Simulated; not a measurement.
**The indium atom (doublet): from Hartree-Fock to the top rungs, def2-SVPD**

How much of the correlation energy of the indium atom (doublet) does each wave-function method recover here?

The runs use an electronic-structure code, Gaussian basis; def2-SVPD, core rule «outside noble gas», up to 9 orbitals frozen.

The runs, in order: UHF; CCSD(T) on ROHF; CCSD(T) on UHF; BCCD(T) on ROHF; CISD; CCSDT on ROHF; CCSDT on UHF; CASSCF and MRCISD+Q, 3 electrons in 4 orbitals; CASSCF and MRCISD+Q(relaxed), 3 electrons in 4 orbitals; CASSCF and NEVPT4(SD), 3 electrons in 4 orbitals; CASSCF and NEVPT2, 3 electrons in 4 orbitals; Full CI.

## Step 1: The atom

A free atom, in its lowest state of this spin that the program finds. No spin-orbit coupling is included. Elements past krypton take def2 core potentials.

1 atom, charge 0, spin multiplicity 2.

In the tables R marks a restricted open-shell determinant and U an unrestricted one; 'valence' is the active space of 3 electrons in 4 orbitals; energies count from the table's Hartree-Fock row.

## Step 2: UHF

Contents of in.yaml:

```yaml
crystal:
  periodic: [false, false, false]
  atoms:
    - {symbol: In, position_ang: [0.000000, 0.000000, 0.000000]}
basis:
  gaussian: {orbitals: def2-SVPD}
magnetization: {spin_polarized: true, initial_magnetization: 1}
hamiltonian: {xc: hf}
output: {orbitals: {seedname: orbitals}}
```

Command:

```console
dft run in.yaml --threads 1 --pin off --events-out ev --progress --plain --max-ram 2393MiB
```

Log:

```text
Functional definition: HF
  name "HF"
  cite "Fock, Z. Phys. 61, 126 (1930) doi:10.1007/BF01340294"
  parent pbe
  exchange = exact_x
  correlation = 0
184 factors; integrals over basis functions are off by at most 7.7e-5 eV
mean field evaluation 1: about -5148.4205 eV, gradient 2.6e0 eV
mean field evaluation 2: about -5148.4206 eV, gradient 2.6e0 eV
mean field evaluation 4: about -5148.5794 eV, gradient 1.6e-1 eV
mean field evaluation 8: about -5148.5794 eV, gradient 2.4e-5 eV
mean field evaluation 16: about -5148.5794 eV, gradient 7.2e-3 eV
mean field evaluation 32: about -5148.5794 eV, gradient 3.3e-3 eV
mean field -5148.57937204 eV, -189.2068020901 hartree, gradient 2.3e-5 eV, S^2 0.762455; 0 other end points of the search recorded, 0 dependent functions left out
reference -5148.57937204 eV, -189.2068020901 hartree; 11, 10 occupied and 21, 22 virtual orbitals, 184 factors
Total energy: -5148.57937204 eV, -189.2068020901 hartree
```

Run time: 0.15 s. Hardware: 1 thread of Intel Xeon 6975P-C, shared host.

From the report: ⟨S²⟩ of the determinant 0.762 (pure doublet: 0.75).

## Step 3: CCSD(T) on ROHF

Contents of in.yaml:

```yaml
crystal:
  periodic: [false, false, false]
  atoms:
    - {symbol: In, position_ang: [0.000000, 0.000000, 0.000000]}
basis:
  gaussian: {orbitals: def2-SVPD}
magnetization: {spin_polarized: false, initial_magnetization: 1}
correlation: {method: ccsd_t, electrons: outside_noble_gas}
```

Launched as before.

Log, cut to the lines that bear on the results:

```text
Functional definition: HF
  name "HF"
  cite "Fock, Z. Phys. 61, 126 (1930) doi:10.1007/BF01340294"
  parent pbe
[...]
184 factors; integrals over basis functions are off by at most 7.7e-5 eV
[...]
mean field -5148.50139260 eV, -189.2039363986 hartree, gradient 7.5e-6 eV, S^2 0.750000; 5 other end points of the search recorded, 0 dependent functions left out
[...]
determinant -5148.50139260 eV, -189.2039363986 hartree, with singles and doubles -5149.62790037 eV, -189.2453347954 hartree
determinant -5145.71769438 eV, -189.1016373757 hartree, with singles and doubles -5146.74410468 eV, -189.1393572584 hartree
9 core orbitals not correlated: weight in the atoms' cores, before any rotation towards them, 1.000 or more for the frozen orbitals, at most 0.000 for the correlated occupied ones
reference -5148.50139260 eV, -189.2039363986 hartree; 2, 1 occupied and 21, 22 virtual orbitals, 184 factors
second order -0.73292803 eV of doubles, -0.04275098 eV of singles
cycle   1  -1.12090870 eV  change   -8.1e-3 eV  update   1.0e-2
[...]
cycle   7  -1.12339475 eV  change   -6.2e-7 eV  update   2.2e-6
perturbative correction -0.01535986 eV, -0.0005644645 hartree
Total energy: -5149.64014721 eV, -189.2457848585 hartree
```

It took 0.45 s on 1 thread of Intel Xeon 6975P-C, shared host.

From the report: correlation -1.1388 eV; T1 0.024; largest double amplitude 0.09.

## Step 4: CCSD(T) on UHF

Contents of in.yaml:

```yaml
crystal:
  periodic: [false, false, false]
  atoms:
    - {symbol: In, position_ang: [0.000000, 0.000000, 0.000000]}
basis:
  gaussian: {orbitals: def2-SVPD}
magnetization: {spin_polarized: true, initial_magnetization: 1}
correlation: {method: ccsd_t, electrons: outside_noble_gas}
```

Same command.

Log, cut to the lines that bear on the results:

```text
Functional definition: HF
  name "HF"
  cite "Fock, Z. Phys. 61, 126 (1930) doi:10.1007/BF01340294"
  parent pbe
[...]
184 factors; integrals over basis functions are off by at most 7.7e-5 eV
[...]
mean field -5148.57937204 eV, -189.2068020901 hartree, gradient 2.7e-6 eV, S^2 0.762455; 5 other end points of the search recorded, 0 dependent functions left out
determinant -5148.57937204 eV, -189.2068020901 hartree, with singles and doubles -5149.63365088 eV, -189.2455461227 hartree
determinant -5145.71866503 eV, -189.1016730465 hartree, with singles and doubles -5146.74465305 eV, -189.1393774109 hartree
9 core orbitals not correlated: weight in the atoms' cores, before any rotation towards them, 1.000 or more for the frozen orbitals, at most 0.000 for the correlated occupied ones
reference -5148.57937204 eV, -189.2068020901 hartree; 2, 1 occupied and 21, 22 virtual orbitals, 184 factors
second order -0.70362956 eV of doubles, -0.00000000 eV of singles
cycle   1  -1.04983450 eV  change   -7.1e-3 eV  update   1.1e-2
[...]
cycle   7  -1.05339546 eV  change   -3.8e-7 eV  update   2.8e-6
perturbative correction -0.01331693 eV, -0.0004893883 hartree
Total energy: -5149.64608444 eV, -189.2460030475 hartree
```

Wall time 0.39 s (1 thread of Intel Xeon 6975P-C, shared host).

From the report: ⟨S²⟩ of the determinant 0.762 (pure doublet: 0.75); correlation -1.0667 eV; T1 0.013; largest double amplitude 0.09.

## Step 5: BCCD(T) on ROHF

Contents of in.yaml:

```yaml
crystal:
  periodic: [false, false, false]
  atoms:
    - {symbol: In, position_ang: [0.000000, 0.000000, 0.000000]}
basis:
  gaussian: {orbitals: def2-SVPD}
magnetization: {spin_polarized: false, initial_magnetization: 1}
correlation: {method: bccd_t, electrons: outside_noble_gas}
```

Same command.

Log, cut to the lines that bear on the results:

```text
Functional definition: HF
  name "HF"
  cite "Fock, Z. Phys. 61, 126 (1930) doi:10.1007/BF01340294"
  parent pbe
[...]
184 factors; integrals over basis functions are off by at most 7.7e-5 eV
[...]
mean field -5148.50139260 eV, -189.2039363986 hartree, gradient 7.5e-6 eV, S^2 0.750000; 5 other end points of the search recorded, 0 dependent functions left out
[...]
determinant -5148.50139260 eV, -189.2039363986 hartree, with singles and doubles -5149.62790037 eV, -189.2453347954 hartree
determinant -5145.71769438 eV, -189.1016373757 hartree, with singles and doubles -5146.74410468 eV, -189.1393572584 hartree
9 core orbitals not correlated: weight in the atoms' cores, before any rotation towards them, 1.000 or more for the frozen orbitals, at most 0.000 for the correlated occupied ones
reference -5148.50139260 eV, -189.2039363986 hartree; 2, 1 occupied and 21, 22 virtual orbitals, 184 factors
second order -0.73292803 eV of doubles, -0.04275098 eV of singles
cycle   1  -1.12275322 eV  change   -9.9e-3 eV  update   1.0e-2
[...]
cycle   7  -1.12449598 eV  change   -7.5e-7 eV  update   2.3e-6
perturbative correction -0.01437150 eV, -0.0005281430 hartree
Total energy: -5149.64026008 eV, -189.2457890065 hartree
```

Run time: 0.48 s. Hardware: 1 thread of Intel Xeon 6975P-C, shared host.

From the report: correlation -1.1389 eV; largest double amplitude 0.09.

## Step 6: CISD

in.yaml, as its differences from that of step 5:

```diff
@@ -7,2 +7,2 @@
 magnetization: {spin_polarized: false, initial_magnetization: 1}
-correlation: {method: bccd_t, electrons: outside_noble_gas}
+correlation: {active_space: {ras: {orbitals: [1, 1, 21], electrons: 3, max_holes: 2, max_particles: 2}, fixed_orbitals: true}}
```

Launched as before.

Log:

```text
Functional definition: HF
  name "HF"
  cite "Fock, Z. Phys. 61, 126 (1930) doi:10.1007/BF01340294"
  parent pbe
  exchange = exact_x
  correlation = 0
184 factors; integrals over basis functions are off by at most 7.7e-5 eV
mean field evaluation 1: about -5148.3867 eV, gradient 2.0e0 eV
mean field evaluation 2: about -5148.3867 eV, gradient 2.0e0 eV
mean field evaluation 4: about -5148.5011 eV, gradient 2.9e-1 eV
mean field evaluation 8: about -5148.5014 eV, gradient 4.0e-7 eV
mean field evaluation 16: about -5148.5014 eV, gradient 2.5e-6 eV
mean field -5148.50139260 eV, -189.2039363986 hartree, gradient 7.5e-6 eV, S^2 0.750000; 3 other end points of the search recorded, 0 dependent functions left out
reference -5148.50139260 eV, -189.2039363986 hartree; 11, 10 occupied and 21, 22 virtual orbitals, 184 factors
state -5149.62345427 eV, -189.2451714042 hartree
Total energy: -5149.62345427 eV, -189.2451714042 hartree
```

It took 0.15 s on 1 thread of Intel Xeon 6975P-C, shared host.

From the report: 218 determinants.

## Step 7: CCSDT on ROHF

Contents of in.yaml:

```yaml
crystal:
  periodic: [false, false, false]
  atoms:
    - {symbol: In, position_ang: [0.000000, 0.000000, 0.000000]}
basis:
  gaussian: {orbitals: def2-SVPD}
magnetization: {spin_polarized: false, initial_magnetization: 1}
correlation: {method: ccsdt, electrons: outside_noble_gas}
```

Launched as before.

Log, cut to the lines that bear on the results:

```text
Functional definition: HF
  name "HF"
  cite "Fock, Z. Phys. 61, 126 (1930) doi:10.1007/BF01340294"
  parent pbe
[...]
271 factors; integrals over basis functions are off by at most 2.4e-8 eV
[...]
mean field -5148.50139392 eV, -189.2039364471 hartree, gradient 8.0e-6 eV, S^2 0.750000; 5 other end points of the search recorded, 0 dependent functions left out
determinant -5148.50139392 eV, -189.2039364471 hartree, with singles and doubles -5149.62789645 eV, -189.2453346513 hartree
determinant -5145.71769801 eV, -189.1016375091 hartree, with singles and doubles -5146.74410622 eV, -189.1393573151 hartree
9 core orbitals not correlated: weight in the atoms' cores, before any rotation towards them, 1.000 or more for the frozen orbitals, at most 0.000 for the correlated occupied ones
reference -5148.50139392 eV, -189.2039364471 hartree; 2, 1 occupied and 21, 22 virtual orbitals, 271 factors
second order -0.73292948 eV of doubles, -0.04275108 eV of singles
cycle   1  -1.00688400 eV  change   -2.3e-1 eV  update   5.6e-2
[...]
cycle  11  -1.14547148 eV  change    3.8e-8 eV  update   4.6e-8
Total energy: -5149.64686540 eV, -189.2460317475 hartree
```

It took 0.84 s on 1 thread of Intel Xeon 6975P-C, shared host.

From the report: correlation -1.1455 eV; T1 0.024; largest double amplitude 0.09.

## Step 8: CCSDT on UHF

Contents of in.yaml:

```yaml
crystal:
  periodic: [false, false, false]
  atoms:
    - {symbol: In, position_ang: [0.000000, 0.000000, 0.000000]}
basis:
  gaussian: {orbitals: def2-SVPD}
magnetization: {spin_polarized: true, initial_magnetization: 1}
correlation: {method: ccsdt, electrons: outside_noble_gas}
```

Launched as before.

Log, cut to the lines that bear on the results:

```text
Functional definition: HF
  name "HF"
  cite "Fock, Z. Phys. 61, 126 (1930) doi:10.1007/BF01340294"
  parent pbe
[...]
271 factors; integrals over basis functions are off by at most 2.4e-8 eV
[...]
mean field -5148.57937366 eV, -189.2068021495 hartree, gradient 3.3e-6 eV, S^2 0.762455; 5 other end points of the search recorded, 0 dependent functions left out
determinant -5148.57937366 eV, -189.2068021495 hartree, with singles and doubles -5149.63364705 eV, -189.2455459820 hartree
determinant -5145.71866854 eV, -189.1016731756 hartree, with singles and doubles -5146.74465231 eV, -189.1393773836 hartree
9 core orbitals not correlated: weight in the atoms' cores, before any rotation towards them, 1.000 or more for the frozen orbitals, at most 0.000 for the correlated occupied ones
reference -5148.57937366 eV, -189.2068021495 hartree; 2, 1 occupied and 21, 22 virtual orbitals, 271 factors
second order -0.70363070 eV of doubles, -0.00000000 eV of singles
cycle   1  -0.92604329 eV  change   -2.2e-1 eV  update   5.6e-2
[...]
cycle  11  -1.07294610 eV  change   -1.2e-8 eV  update   6.1e-8
Total energy: -5149.65231975 eV, -189.2462321913 hartree
```

Wall time 0.84 s (1 thread of Intel Xeon 6975P-C, shared host).

From the report: ⟨S²⟩ of the determinant 0.762 (pure doublet: 0.75); correlation -1.0729 eV; T1 0.012; largest double amplitude 0.09.

## Step 9: CASSCF and MRCISD+Q, 3 electrons in 4 orbitals

Contents of in.yaml:

```yaml
crystal:
  periodic: [false, false, false]
  atoms:
    - {symbol: In, position_ang: [0.000000, 0.000000, 0.000000]}
basis:
  gaussian: {orbitals: def2-SVPD}
magnetization: {spin_polarized: false, initial_magnetization: 1}
correlation: {method: fic_mrcisd_q, electrons: outside_noble_gas, active_space: {window: {electrons: 3, orbitals: 4}, shells: [{species: In, l: s, shell: 5}, {species: In, l: p, shell: 5}]}}
```

Launched as before.

Log, cut to the lines that bear on the results:

```text
Functional definition: HF
  name "HF"
  cite "Fock, Z. Phys. 61, 126 (1930) doi:10.1007/BF01340294"
  parent pbe
[...]
271 factors; integrals over basis functions are off by at most 2.4e-8 eV
[...]
mean field -5148.50139392 eV, -189.2039364471 hartree, gradient 8.0e-6 eV, S^2 0.750000; 3 other end points of the search recorded, 0 dependent functions left out
reference -5148.50139392 eV, -189.2039364471 hartree; 11, 10 occupied and 21, 22 virtual orbitals, 271 factors
state -5149.04863740 eV, -189.2240472739 hartree
contracted CI cycle   1: correlation 0.00000000 eV, 0.0000000000 hartree, residual 3.66e0 eV
contracted CI cycle   2: correlation -0.56746027 eV, -0.0208537803 hartree, residual 8.60e-1 eV
contracted CI cycle   3: correlation -0.59208087 eV, -0.0217585707 hartree, residual 1.57e-1 eV
contracted CI cycle   4: correlation -0.59271010 eV, -0.0217816944 hartree, residual 5.72e-2 eV
contracted CI cycle   5: correlation -0.59274864 eV, -0.0217831109 hartree, residual 1.50e-2 eV
contracted CI cycle   6: correlation -0.59274998 eV, -0.0217831601 hartree, residual 3.38e-3 eV
contracted CI cycle   7: correlation -0.59275005 eV, -0.0217831626 hartree, residual 6.13e-4 eV
state -5149.04863740 eV, -189.2240472739 hartree; corrected -5149.65936576 eV, -189.2464911272 hartree
Total energy: -5149.65936576 eV, -189.2464911272 hartree
Checks for a lower state left out: starts, orbital_swaps
```

Wall time 0.36 s (1 thread of Intel Xeon 6975P-C, shared host).

From the report: 3 determinants; active occupations 1.93, 1.00, 0.03, 0.03.

[end of part 1 of 2]
